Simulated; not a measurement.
# P: what a guessed cell relaxes into

The task: take a trial cell of P to zero force and stress.

Method: DFT PBE, scalar-relativistic, plane waves, PAW.

3 further runs of the same task are left out: 2 that didn't finish, 1 set aside as unsound or not needed.

## (1) The starting structure

Symmetry: P-4m2, No. 115, tetragonal system. The conventional cell has a = 4.794 Å, b = 4.794 Å, c = 4.452 Å, α = 90.00°, β = 90.00°, γ = 90.00°. P (site symmetry m) is surrounded by 4 P at 2.11 to 2.21 Å. Around P (site symmetry -4m2) lie 4 P at 2.13 Å.

Coordinates:

```cif
data_structure
_symmetry_space_group_name_H-M 'P-4m2'
_symmetry_Int_Tables_number 115
_cell_length_a 4.7937
_cell_length_b 4.7937
_cell_length_c 4.4519
_cell_angle_alpha 90.000
_cell_angle_beta 90.000
_cell_angle_gamma 90.000
_cell_volume 102.30
loop_
_atom_site_label
_atom_site_type_symbol
_atom_site_symmetry_multiplicity
_atom_site_Wyckoff_symbol
_atom_site_fract_x
_atom_site_fract_y
_atom_site_fract_z
_atom_site_occupancy
P1 P 4 j 0.00000 0.26963 0.61937 1
P2 P 1 a 0.00000 0.00000 0.00000 1
```

A structure generator made this guess: 4-connected net of one element (P-4m2, No. 115). Its size is a rough estimate.

## (2) The guess as it stands, on a coarse mesh

input.yaml reads:

```yaml
crystal:
  lattice:
    - [4.79373982, 0.0, 0.0]
    - [0.0, 4.79373982, 0.0]
    - [0.0, 0.0, 4.45186198]
  atoms:
    - { symbol: P, position: [0.0, 0.26963234, 0.61936938] }
    - { symbol: P, position: [0.26963234, 0.0, 0.38063062] }
    - { symbol: P, position: [0.73036766, 0.0, 0.38063062] }
    - { symbol: P, position: [0.0, 0.73036766, 0.61936938] }
    - { symbol: P, position: [0.0, 0.0, 0.0] }
basis:
  ecutwfc: 420
kpoints:
  mp_grid: { grid: [4, 4, 4] }
hamiltonian:
  xc: pbe
scf:
  occupations: { method: gaussian, width: 0.1 }
  lower_state_search: "off"
output:
  forces: true
  stress: true
  eigenvalues: true
```

Run with:

```
dft run input.yaml --threads 1 --pin off --max-ram 2560MiB --backend cpu --events-out ev --progress --plain --runs-dir out
```

The log of the run, cut to the lines that bear on the results:

```text
[...]
SCF converged after 8 iterations
Free energy (F): -3772.506287 eV
[...]
E sigma→0 (E₀):  -3772.496056 eV
Entropy (-TS):   -0.020461 eV (-4.092 meV/atom)
Fermi energy:    7.190501 eV
[...]
--- Forces (eV/Å), atoms counted from 1 ---
  atom   1  P     -0.00000000     3.45458825     1.14204470
  atom   2  P      3.45458825     0.00000000    -1.14204470
  atom   3  P     -3.45458825     0.00000000    -1.14204470
  atom   4  P     -0.00000000    -3.45458825     1.14204470
  atom   5  P      0.00000000     0.00000000     0.00000000
[...]
--- Stress (GPa, compression-positive) ---
       21.512999       0.000000      -0.000000
        0.000000      21.512999       0.000000
       -0.000000       0.000000      28.137535
  P = ⅓ Tr σ = 23.7212 GPa (237.212 kbar)
--- Band table (eV; the first three rows and the last of 18) ---
  k-point 0: bands = ["-11.3698", "-4.9916", "-3.9999", "-3.9999", "-3.9354", "-2.0323", "-1.8915", "2.4510", "2.4510", "2.8645", "5.7153", "5.7153", "7.1714", "7.3582", "8.2198", "8.2198", "9.5210", "10.4448"]
[...]
```

It took 8.1 s on 1 thread of Intel Xeon Platinum 8259CL at 2.50GHz (Skylake/Cascade Lake), shared host; peak memory 0.35 GiB.

From the probe: pressure 23.7 GPa, largest force 3.64 eV/Å, gap on this mesh none (metal). A cheap, loose relaxation comes first.

## (3) Coarse relaxation

Edit input.yaml of step 2 so:

```diff
@@ -24 +24,6 @@
   eigenvalues: true
+relax:
+  adjacent_minimum: "off"
+  f_tol: 0.04
+  max_steps: 70
+  cell: { stress_tol: 0.4 }
```

Run with:

```
dft run input.yaml --threads 1 --pin off --max-ram 2560MiB --backend cpu --events-out ev --progress --plain --runs-dir out
```

The log of the run:

```text
Warning: RAYON_NUM_THREADS=1 ignored (pool sized by the plan → 1); use --threads N
Engine: dft, x86_64-unknown-linux-gnu
Pseudopotentials: kind: paw
Pseudopotential: P, paw, valence charge 5, recommended cutoff 420 eV (normal), P.paw
Functional definition: PBE
  parameter kappa = 0.804
  parameter beta = 0.06672455060314922
  exchange = pbe_x(kappa = kappa, mu = beta*pi^2/3)
  correlation = pbe_c(beta = beta)
Crystal: 5 atoms, lattice volume = 102.304 Å³
Basis set: ecut = 420 eV, 1995 PW (Γ), exchange–correlation on 72×72×60 points (8 copies of the dense FFT grid, shifted against one another)
Bands: 18, of which v1, the nominal top of the filled ones, is band 13 counted from 1 (12 counted from 0)
Symmetry: 8 space group operations
Space group: P-4m2 (ITA 115), of the structure as read, at distance tolerance 4.7e-5 Å
k-points: 18 of 64 (time reversal used)
Non-local potential: P, projectors of the file, l = 0: 2, l = 1: 2, l = 2: 2
PAW form: soft (Blöchl's): semilocal exchange-correlation on the pseudo side does not see the compensation charge
PAW one-centre angular grid: P, 110 points (default); XC on 64 Gauss nodes
Initial density: superposition of atomic densities (neutral atoms: chi_scale 0, normalization atom), corrected by the library's trained network
Initial wavefunctions: pseudopotential atomic-orbital guess
Functional: x = pbe(κ = 0.804, μ = 0.2195149727645171), c = pbe(β = 0.06672455060314922)
SCF iter   1: F=—  HF=-3772.520289 eV  |F-HF|=—  |Δ(HF+E_count)|=         —  Δρ=8.51e-3  dr2=1.37e-1  ethr=1.77e-3  ⟨swp⟩=8.5  Hψ=2399  notcnv=0
preconditioner: auto → LDOS  [metal: Δε(μ)=0.051 eV  Ē_g=9.633 eV  σ=0.100 eV  W_gap=0.28  n_scr=18 (ndim 8)  ℏωp=18.4 eV  f_vac=0.099  D(μ)=3.59/eV (n_scr^D=26)  β→1.0]
SCF iter   2: F=—  HF=-3772.515277 eV  |F-HF|=—  |Δ(HF+E_count)|=   5.01e-3  Δρ=5.28e-3  dr2=5.05e-2  ethr=5.47e-4  ⟨swp⟩=2.9  Hψ=770  notcnv=0  defer=8
SCF iter   3: F=—  HF=-3772.507718 eV  |F-HF|=—  |Δ(HF+E_count)|=   7.56e-3  Δρ=2.39e-3  dr2=1.04e-2  ethr=2.02e-4  ⟨swp⟩=2.1  Hψ=573  notcnv=0  defer=8
SCF iter   4: F=—  HF=-3772.506743 eV  |F-HF|=—  |Δ(HF+E_count)|=   9.76e-4  Δρ=1.10e-3  dr2=2.98e-3  ethr=4.16e-5  ⟨swp⟩=2.1  Hψ=501  notcnv=0  defer=8
SCF iter   5: F=—  HF=-3772.506292 eV  |F-HF|=—  |Δ(HF+E_count)|=   4.51e-4  Δρ=2.53e-4  dr2=1.39e-4  ethr=1.19e-5  ⟨swp⟩=2.8  Hψ=511  notcnv=0  defer=8
SCF iter   6: F=—  HF=-3772.506278 eV  |F-HF|=—  |Δ(HF+E_count)|=   1.37e-5  Δρ=6.82e-5  dr2=8.49e-6  ethr=5.54e-7  ⟨swp⟩=2.5  Hψ=542  notcnv=0  defer=8
SCF iter   7: F=—  HF=-3772.506287 eV  |F-HF|=—  |Δ(HF+E_count)|=   8.64e-6  Δρ=1.91e-5  dr2=7.81e-7  ethr=3.39e-8  ⟨swp⟩=2.7  Hψ=533  notcnv=0  defer=8
SCF iter   8: F=-3772.506287 eV  HF=-3772.506287 eV  |F-HF|=1.30e-8  |Δ(HF+E_count)|=   1.17e-7  Δρ=3.82e-6  dr2=1.80e-8  ethr=4.00e-10  ⟨swp⟩=9.0  Hψ=2129  notcnv=0
SCF 1 converged in 8 iterations: F = -3772.506287 eV  dr2 = 1.80e-8
relax step   1: F+E_penalty+E_count = -3772.50628703 eV  Δ(F+E_penalty+E_count) = +0.000e0 eV  max|allowed force component| = 3.455e0 eV/Å  Δτ_max = 0.0000 Å  P = +23.721 GPa  Ω = 102.304 Å³  (8 SCF iters, dr2 threshold 1.00e-7 eV, accepted)
Crystal: 5 atoms, lattice volume = 113.447 Å³
Basis set: ecut = 420 eV, 2211 PW (Γ), exchange–correlation on 72×72×60 points (8 copies of the dense FFT grid, shifted against one another)
Initial density: handed on by an earlier stage of this run
Initial wavefunctions: those handed on with the density
iter 1 solved again at ethr=6.68e-4 eV; its pass at ethr=3.10e-3 eV (dr2=1.67e-1 eV) is discarded
SCF iter   1: F=—  HF=-3774.072563 eV  |F-HF|=—  |Δ(HF+E_count)|=         —  Δρ=8.62e-3  dr2=1.70e-1  ethr=6.68e-4  ⟨swp⟩=1.4  Hψ=2492  notcnv=0
preconditioner: auto → LDOS  [metal: Δε(μ)=0.063 eV  Ē_g=9.041 eV  σ=0.100 eV  W_gap=0.32  n_scr=18 (ndim 8)  ℏωp=17.4 eV  f_vac=0.071  D(μ)=2.42/eV (n_scr^D=18)  β→1.0]
SCF iter   2: F=—  HF=-3774.073669 eV  |F-HF|=—  |Δ(HF+E_count)|=   1.11e-3  Δρ=8.90e-3  dr2=2.04e-1  ethr=6.68e-4  ⟨swp⟩=3.7  Hψ=880  notcnv=0
SCF iter   3: F=—  HF=-3774.022445 eV  |F-HF|=—  |Δ(HF+E_count)|=   5.12e-2  Δρ=8.04e-4  dr2=9.53e-4  ethr=6.68e-4  ⟨swp⟩=2.2  Hψ=650  notcnv=0  defer=7
SCF iter   4: F=—  HF=-3774.022681 eV  |F-HF|=—  |Δ(HF+E_count)|=   2.36e-4  Δρ=1.86e-4  dr2=4.49e-5  ethr=3.81e-6  ⟨swp⟩=2.7  Hψ=623  notcnv=0  defer=7
SCF iter   5: F=—  HF=-3774.022729 eV  |F-HF|=—  |Δ(HF+E_count)|=   4.76e-5  Δρ=4.59e-5  dr2=3.29e-6  ethr=1.80e-7  ⟨swp⟩=2.3  Hψ=565  notcnv=0  defer=7
SCF iter   6: F=-3774.022730 eV  HF=-3774.022730 eV  |F-HF|=5.84e-8  |Δ(HF+E_count)|=   1.12e-6  Δρ=1.40e-5  dr2=2.90e-7  ethr=2.00e-9  ⟨swp⟩=10.9  Hψ=2019  notcnv=0
SCF 2 converged in 6 iterations: F = -3774.022730 eV  dr2 = 2.90e-7
relax step   2: F+E_penalty+E_count = -3774.02273020 eV  Δ(F+E_penalty+E_count) = -1.516e0 eV  max|allowed force component| = 1.492e0 eV/Å  Δτ_max = 0.0257 Å  P = +12.887 GPa  Ω = 113.447 Å³  energy of the carried Pulay correction = -1.840e-3 eV  (6 SCF iters, dr2 threshold 5.00e-7 eV, accepted)
Crystal: 5 atoms, lattice volume = 126.078 Å³
Basis set: ecut = 420 eV, 2461 PW (Γ), exchange–correlation on 72×72×60 points (8 copies of the dense FFT grid, shifted against one another)
iter 1 solved again at ethr=3.22e-4 eV; its pass at ethr=3.10e-3 eV (dr2=8.05e-2 eV) is discarded
SCF iter   1: F=—  HF=-3774.819772 eV  |F-HF|=—  |Δ(HF+E_count)|=         —  Δρ=5.80e-3  dr2=8.17e-2  ethr=3.22e-4  ⟨swp⟩=2.0  Hψ=2555  notcnv=0
preconditioner: auto → LDOS  [insulator: Δε(μ)=0.177 eV  Ē_g=8.582 eV  σ=0.100 eV  W_gap=0.70  n_scr=18 (ndim 8)  ℏωp=16.5 eV  f_vac=0.112  D(μ)=1.31/eV (n_scr^D=6)  ε∞_Penn≈4.7  β→1.0]
SCF iter   2: F=—  HF=-3774.820831 eV  |F-HF|=—  |Δ(HF+E_count)|=   1.06e-3  Δρ=5.18e-3  dr2=8.71e-2  ethr=3.22e-4  ⟨swp⟩=2.8  Hψ=712  notcnv=0
SCF iter   3: F=—  HF=-3774.796403 eV  |F-HF|=—  |Δ(HF+E_count)|=   2.44e-2  Δρ=8.78e-4  dr2=2.23e-3  ethr=3.22e-4  ⟨swp⟩=2.0  Hψ=611  notcnv=0  defer=2
SCF iter   4: F=—  HF=-3774.795938 eV  |F-HF|=—  |Δ(HF+E_count)|=   4.64e-4  Δρ=1.43e-4  dr2=3.38e-5  ethr=8.91e-6  ⟨swp⟩=2.3  Hψ=577  notcnv=0  defer=2
SCF iter   5: F=—  HF=-3774.796075 eV  |F-HF|=—  |Δ(HF+E_count)|=   1.37e-4  Δρ=4.43e-5  dr2=5.12e-6  ethr=1.35e-7  ⟨swp⟩=2.6  Hψ=621  notcnv=0  defer=2
SCF iter   6: F=-3774.796076 eV  HF=-3774.796076 eV  |F-HF|=1.07e-7  |Δ(HF+E_count)|=   5.56e-7  Δρ=1.07e-5  dr2=1.58e-7  ethr=2.00e-9  ⟨swp⟩=7.8  Hψ=2027  notcnv=0
the search or the solves at the SCF's close seem to have found levels that the self-consistency loop had missed (the run counts 1). By its estimate they hold under 1e-12 electrons; where the run keeps them, the occupations were computed again with them
SCF 3 converged in 6 iterations: F = -3774.796076 eV  dr2 = 1.58e-7
relax step   3: F+E_penalty+E_count = -3774.79607583 eV  Δ(F+E_penalty+E_count) = -7.733e-1 eV  max|allowed force component| = 4.135e-1 eV/Å  Δτ_max = 0.0334 Å  P = +4.794 GPa  Ω = 126.078 Å³  energy of the carried Pulay correction = -3.710e-3 eV  (6 SCF iters, dr2 threshold 5.00e-7 eV, accepted)
[... from here on, the SCF cycles and remarks between the steps are left out ...]
relax step   4: F+E_penalty+E_count = -3774.97331615 eV  Δ(F+E_penalty+E_count) = -1.772e-1 eV  max|allowed force component| = 5.500e-2 eV/Å  Δτ_max = 0.0319 Å  P = +0.080 GPa  Ω = 137.974 Å³  energy of the carried Pulay correction = -5.294e-3 eV  (6 SCF iters, dr2 threshold 5.00e-7 eV, accepted)
relax step   5: F+E_penalty+E_count = -3774.97441548 eV  Δ(F+E_penalty+E_count) = -1.099e-3 eV  max|allowed force component| = 6.922e-2 eV/Å  Δτ_max = 0.0096 Å  P = -0.049 GPa  Ω = 138.339 Å³  energy of the carried Pulay correction = -5.340e-3 eV  (5 SCF iters, dr2 threshold 1.89e-7 eV, accepted)
relax step   6: F+E_penalty+E_count = -3774.97545176 eV  Δ(F+E_penalty+E_count) = -1.036e-3 eV  max|allowed force component| = 5.401e-2 eV/Å  Δτ_max = 0.0048 Å  P = -0.009 GPa  Ω = 138.417 Å³  energy of the carried Pulay correction = -5.350e-3 eV  (5 SCF iters, dr2 threshold 2.99e-7 eV, accepted)
relax step   7: F+E_penalty+E_count = -3774.97679797 eV  Δ(F+E_penalty+E_count) = -1.346e-3 eV  max|allowed force component| = 2.325e-2 eV/Å  Δτ_max = 0.0084 Å  P = +0.045 GPa  Ω = 138.860 Å³  energy of the carried Pulay correction = -5.406e-3 eV  (6 SCF iters, dr2 threshold 1.82e-7 eV, accepted)
relax step   8: F+E_penalty+E_count = -3775.02431828 eV  Δ(F+E_penalty+E_count) = -4.752e-2 eV  max|allowed force component| = 2.698e-2 eV/Å  Δτ_max = 0.0000 Å  P = +0.516 GPa  Ω = 138.860 Å³  stress off target by 6.30e-1 GPa  SCF on the basis re-selected at this cell (its energy is not comparable with the rows above)  (5 SCF iters)
relax step   9: F+E_penalty+E_count = -3775.03817041 eV  Δ(F+E_penalty+E_count) = -1.385e-2 eV  max|allowed force component| = 1.344e-1 eV/Å  Δτ_max = 0.0275 Å  P = +0.357 GPa  Ω = 141.850 Å³  energy of the carried Pulay correction = -3.080e-4 eV  (6 SCF iters, dr2 threshold 5.00e-7 eV, accepted)
relax step  10: F+E_penalty+E_count = -3775.05962768 eV  Δ(F+E_penalty+E_count) = -2.146e-2 eV  max|allowed force component| = 2.285e-1 eV/Å  Δτ_max = 0.0151 Å  P = +0.287 GPa  Ω = 143.184 Å³  energy of the carried Pulay correction = -4.734e-4 eV  (6 SCF iters, dr2 threshold 5.00e-7 eV, accepted)
relax step  11: F+E_penalty+E_count = -3775.18172015 eV  Δ(F+E_penalty+E_count) = -1.221e-1 eV  max|allowed force component| = 6.291e-1 eV/Å  Δτ_max = 0.0416 Å  P = +0.926 GPa  Ω = 145.622 Å³  energy of the carried Pulay correction = -8.322e-4 eV  (7 SCF iters, dr2 threshold 5.00e-7 eV, accepted)
relax step  12: F+E_penalty+E_count = -3775.66273199 eV  Δ(F+E_penalty+E_count) = -4.810e-1 eV  max|allowed force component| = 5.072e-1 eV/Å  Δτ_max = 0.0905 Å  P = +1.160 GPa  Ω = 151.253 Å³  energy of the carried Pulay correction = -1.954e-3 eV  (7 SCF iters, dr2 threshold 5.00e-7 eV, accepted)
relax step  13: F+E_penalty+E_count = -3775.45689411 eV  Δ(F+E_penalty+E_count) = +2.058e-1 eV  max|allowed force component| = 2.172e0 eV/Å  Δτ_max = 0.1463 Å  P = +4.815 GPa  Ω = 162.544 Å³  energy of the carried Pulay correction = -4.192e-3 eV  (8 SCF iters, dr2 threshold 5.00e-7 eV, rejected (line search))
relax step  14: F+E_penalty+E_count = -3775.74400596 eV  Δ(F+E_penalty+E_count) = -8.127e-2 eV  max|allowed force component| = 8.597e-2 eV/Å  Δτ_max = 0.0401 Å  P = +0.502 GPa  Ω = 157.781 Å³  energy of the carried Pulay correction = -3.281e-3 eV  (8 SCF iters, accepted)
relax step  15: F+E_penalty+E_count = -3775.77347128 eV  Δ(F+E_penalty+E_count) = -2.947e-2 eV  max|allowed force component| = 8.720e-2 eV/Å  Δτ_max = 0.0232 Å  P = +0.468 GPa  Ω = 164.201 Å³  energy of the carried Pulay correction = -4.506e-3 eV  (6 SCF iters, dr2 threshold 5.00e-7 eV, accepted)
relax step  16: F+E_penalty+E_count = -3775.78390357 eV  Δ(F+E_penalty+E_count) = -1.043e-2 eV  max|allowed force component| = 1.437e-1 eV/Å  Δτ_max = 0.0176 Å  P = -0.204 GPa  Ω = 170.451 Å³  energy of the carried Pulay correction = -5.621e-3 eV  (6 SCF iters, dr2 threshold 5.00e-7 eV, accepted)
relax step  17: F+E_penalty+E_count = -3775.79152404 eV  Δ(F+E_penalty+E_count) = -7.620e-3 eV  max|allowed force component| = 5.575e-2 eV/Å  Δτ_max = 0.0245 Å  P = -0.061 GPa  Ω = 175.368 Å³  energy of the carried Pulay correction = -6.453e-3 eV  (6 SCF iters, dr2 threshold 5.00e-7 eV, accepted)
relax step  18: F+E_penalty+E_count = -3775.78972578 eV  Δ(F+E_penalty+E_count) = +1.798e-3 eV  max|allowed force component| = 1.011e-1 eV/Å  Δτ_max = 0.0287 Å  P = -0.015 GPa  Ω = 181.079 Å³  energy of the carried Pulay correction = -7.371e-3 eV  (7 SCF iters, dr2 threshold 1.94e-7 eV, rejected (line search))
relax step  19: F+E_penalty+E_count = -3775.79297400 eV  Δ(F+E_penalty+E_count) = -1.450e-3 eV  max|allowed force component| = 1.028e-2 eV/Å  Δτ_max = 0.0141 Å  P = +0.000 GPa  Ω = 177.891 Å³  energy of the carried Pulay correction = -6.865e-3 eV  (7 SCF iters, accepted)
Basis set: ecut = 420 eV, 3439 PW (Γ), exchange–correlation on 80×80×80 points (8 copies of the dense FFT grid, shifted against one another)
iter 1 solved again at ethr=1.11e-6 eV; its pass at ethr=3.10e-3 eV (dr2=2.77e-4 eV) is discarded
SCF iter   1: F=—  HF=-3775.819071 eV  |F-HF|=—  |Δ(HF+E_count)|=         —  Δρ=3.40e-4  dr2=2.38e-5  ethr=1.11e-6  ⟨swp⟩=3.9  Hψ=3391  notcnv=0
preconditioner: auto → LDOS  [metal: Δε(μ)=0.027 eV  Ē_g=8.404 eV  σ=0.100 eV  W_gap=0.15  n_scr=26 (ndim 8)  ℏωp=13.9 eV  f_vac=0.266  D(μ)=2.72/eV (n_scr^D=18)  β→1.0]
SCF iter   2: F=—  HF=-3775.819248 eV  |F-HF|=—  |Δ(HF+E_count)|=   1.77e-4  Δρ=2.04e-5  dr2=8.87e-7  ethr=9.50e-8  ⟨swp⟩=2.2  Hψ=565  notcnv=0
SCF iter   3: F=—  HF=-3775.819249 eV  |F-HF|=—  |Δ(HF+E_count)|=   1.24e-6  Δρ=1.40e-5  dr2=8.97e-7  ethr=3.55e-9  ⟨swp⟩=2.9  Hψ=649  notcnv=0
SCF iter   4: F=—  HF=-3775.819249 eV  |F-HF|=—  |Δ(HF+E_count)|=   2.63e-7  Δρ=1.03e-6  dr2=3.34e-9  ethr=3.55e-9  ⟨swp⟩=2.0  Hψ=492  notcnv=0
SCF iter   5: F=-3775.819249 eV  HF=-3775.819249 eV  |F-HF|=2.18e-10  |Δ(HF+E_count)|=  9.65e-10  Δρ=4.45e-7  dr2=4.68e-10  ethr=1.28e-11  ⟨swp⟩=8.6  Hψ=1809  notcnv=0
SCF 20 converged in 5 iterations: F = -3775.819249 eV  dr2 = 4.68e-10
relax step  20: F+E_penalty+E_count = -3775.81924913 eV  Δ(F+E_penalty+E_count) = -2.628e-2 eV  max|allowed force component| = 9.296e-3 eV/Å  Δτ_max = 0.0000 Å  P = +0.215 GPa  Ω = 177.891 Å³  stress off target by 2.69e-1 GPa  SCF on the basis re-selected at this cell (its energy is not comparable with the rows above)  (5 SCF iters)
basis re-selected at this cell: Δ(F+E_penalty+E_count) = -2.628e-2 eV, ΔP = +0.215 GPa vs the last step (what re-selecting the basis moved, of the pressure what is left beyond the Pulay correction that the steps carried, after the strain that the cell walked since its last selection, with what the two solves' SCF thresholds leave and, on support functions, any second-order correction that the steps lacked; it is no measure of the basis error at this ecutwfc). The dense FFT grid was sized anew with the basis: this SCF ran on 40×40×40 points, the steps before it on 36×36×36, so part of this shift can come from that change (see relax.cell in the input reference). This SCF's stress stands 2.69e-1 GPa from its target on what of the cell is left free (relax.cell.stress_tol is 4.00e-1 GPa) and its largest allowed force component is 9.30e-3 eV/Å (relax.f_tol is 4.00e-2 eV/Å): within both
SCF converged after 5 iterations
Free energy (F): -3775.819249 eV
Harris-Foulkes:  -3775.819249 eV  (|F-HF|=2.18e-10)
Internal energy: -3775.805646 eV  (E = F + TS)
E sigma→0 (E₀):  -3775.812448 eV
Entropy (-TS):   -0.013603 eV (-2.721 meV/atom)
Fermi energy:    2.504496 eV
--- Per-component energies (eV) ---
  E_band       = -107.730614
  E_kinetic    = 346.043191
  E_local      = -1003.096690  (includes V_loc(G=0)·N_el)
  E_nonlocal   = 169.324342
  E_hartree    = 357.875739
  E_xc         = -303.354886
  E_vxc        = -298.213528  (∫ρ·V_xc dr)
  E_paw        = -2846.476123  (= ΣΔE_a)
  E_vpaw       = -37.539297  (= ΣTr[D̂ρ^β])
  E_aug_tail   = 0.000018  (compensation charges beyond the density's cutoff)
  E_ewald      = -496.121236
  E_smearing   = -0.013603  (= −TS)
  E_closure    = 0.000000  (closes the sum)
  Σ components = -3775.819249   (vs F -3775.819249, Δ=0.00e0)
--- Forces (eV/Å), atoms counted from 1 ---
  atom   1  P     -0.00000000     0.00021592     0.00929621
  atom   2  P      0.00021592    -0.00000000    -0.00929621
  atom   3  P     -0.00021592     0.00000000    -0.00929621
  atom   4  P     -0.00000000    -0.00021592     0.00929621
  atom   5  P     -0.00000000     0.00000000    -0.00000000
  max |Σ_I F_I| component: 5.93e-16 eV/Å
--- Stress (GPa, compression-positive) ---
        0.187494       0.000000       0.000000
        0.000000       0.187494      -0.000000
        0.000000      -0.000000       0.269381
  P = ⅓ Tr σ = 0.2148 GPa (2.148 kbar)
--- Band table (eV; the first three rows and the last of 18) ---
  k-point 0: bands = ["-13.7462", "-8.8193", "-8.3724", "-7.4103", "-7.4103", "-3.2287", "-2.9319", "-1.8318", "-1.8318", "-0.3756", "0.3063", "0.3063", "2.6363", "3.8162", "4.4201", "4.5219", "5.6000", "5.6000"]
  k-point 1: bands = ["-13.6155", "-10.2130", "-7.3669", "-7.3669", "-6.4179", "-3.2422", "-2.9785", "-2.4174", "-2.4174", "-0.3379", "0.1872", "1.4354", "1.4354", "3.7296", "4.1423", "4.7756", "5.0560", "5.0560"]
  k-point 2: bands = ["-13.4541", "-10.8713", "-7.3210", "-7.3210", "-4.2397", "-3.9750", "-3.0771", "-2.8105", "-2.8105", "-1.4787", "-0.2984", "3.0139", "3.0139", "3.3682", "3.9010", "3.9122", "3.9122", "4.4219"]
  k-point 17: bands = ["-13.3643", "-10.7960", "-7.8894", "-7.8894", "-3.8662", "-3.3362", "-3.0366", "-3.0366", "-1.0581", "-0.9334", "-0.1897", "1.3927", "1.3927", "2.8422", "3.8349", "3.8349", "4.9075", "4.9075"]
--- Relaxed structure (18 steps of the walk, 16 accepted, 2 SCFs on fresh bases) ---
  F+E_penalty+E_count = -3775.81924913 eV   max|allowed force component| = 9.296e-3 eV/Å   (the final SCF, on the basis selected at the relaxed cell)
  cell:  # Å, volume = 177.8907 Å³
    - [5.607510749179001, 0.0, 6.790626605792719e-32]
    - [0.0, 5.607510749179001, 0.0]
    - [6.306335667317268e-32, 0.0, 5.6573510898626544]
  atoms:
    - { symbol: P, position: [1.4293970860747284e-18, 0.2103497098190391, 0.6402796972402457] }
    - { symbol: P, position: [0.2103497098190391, -2.0087969066990748e-35, 0.35972030275975414] }
    - { symbol: P, position: [0.7896502901809608, -8.035187626796299e-35, 0.35972030275975414] }
    - { symbol: P, position: [1.4293970860747292e-18, 0.7896502901809608, 0.6402796972402457] }
    - { symbol: P, position: [1.4293970860747042e-18, 0.0, -3.50696211022051e-19] }
```

Run time: 87 s. Hardware: 1 thread of Intel Xeon Platinum 8259CL at 2.50GHz (Skylake/Cascade Lake), shared host; peak memory 0.41 GiB.

The steps of the relaxation:

```csv
step,energy from step 1 (eV/cell),largest force component (eV/Å),pressure (GPa),volume (Å³)
1,0.0000,3.4546,23.72,102.30
2,-1.5164,1.4922,12.89,113.45
3,-2.2898,0.4135,4.79,126.08
4,-2.4670,0.0550,0.08,137.97
5,-2.4681,0.0692,-0.05,138.34
6,-2.4692,0.0540,-0.01,138.42
7,-2.4705,0.0232,0.04,138.86
8,-2.5180,0.0270,0.52,138.86
9,-2.5319,0.1344,0.36,141.85
10,-2.5533,0.2285,0.29,143.18
11,-2.6754,0.6291,0.93,145.62
12,-3.1564,0.5072,1.16,151.25
13,-2.9506,2.1724,4.81,162.54
14,-3.2377,0.0860,0.50,157.78
15,-3.2672,0.0872,0.47,164.20
16,-3.2776,0.1437,-0.20,170.45
17,-3.2852,0.0558,-0.06,175.37
18,-3.2834,0.1011,-0.01,181.08
19,-3.2867,0.0103,0.00,177.89
20,-3.3130,0.0093,0.21,177.89
```

Step 1 is the start. Steps 8, 20 each repeat the geometry before them on a plane-wave basis chosen anew, so the energy can jump there without any move. Steps 13, 18 were tried and not accepted.

|  | before | after | change |
| --- | --- | --- | --- |
| a (Å) | 4.794 | 5.608 | +17.0 % |
| b (Å) | 4.794 | 5.608 | +17.0 % |
| c (Å) | 4.452 | 5.657 | +27.1 % |
| volume (Å³/atom) | 20.46 | 35.58 | +73.9 % |
| shortest distance (Å) | 2.114 | 2.303 | +8.9 % |
| space group (0.01 Å) | P-4m2 | P-4m2 | same |

The end holds layers, chains or molecules that no bond joins, and this functional has no dispersion term, so the space between them comes out too large.

The run keeps the 8 symmetry operations of the start, so it could not have lowered the symmetry.

(Part 1 of 4 ends here.)
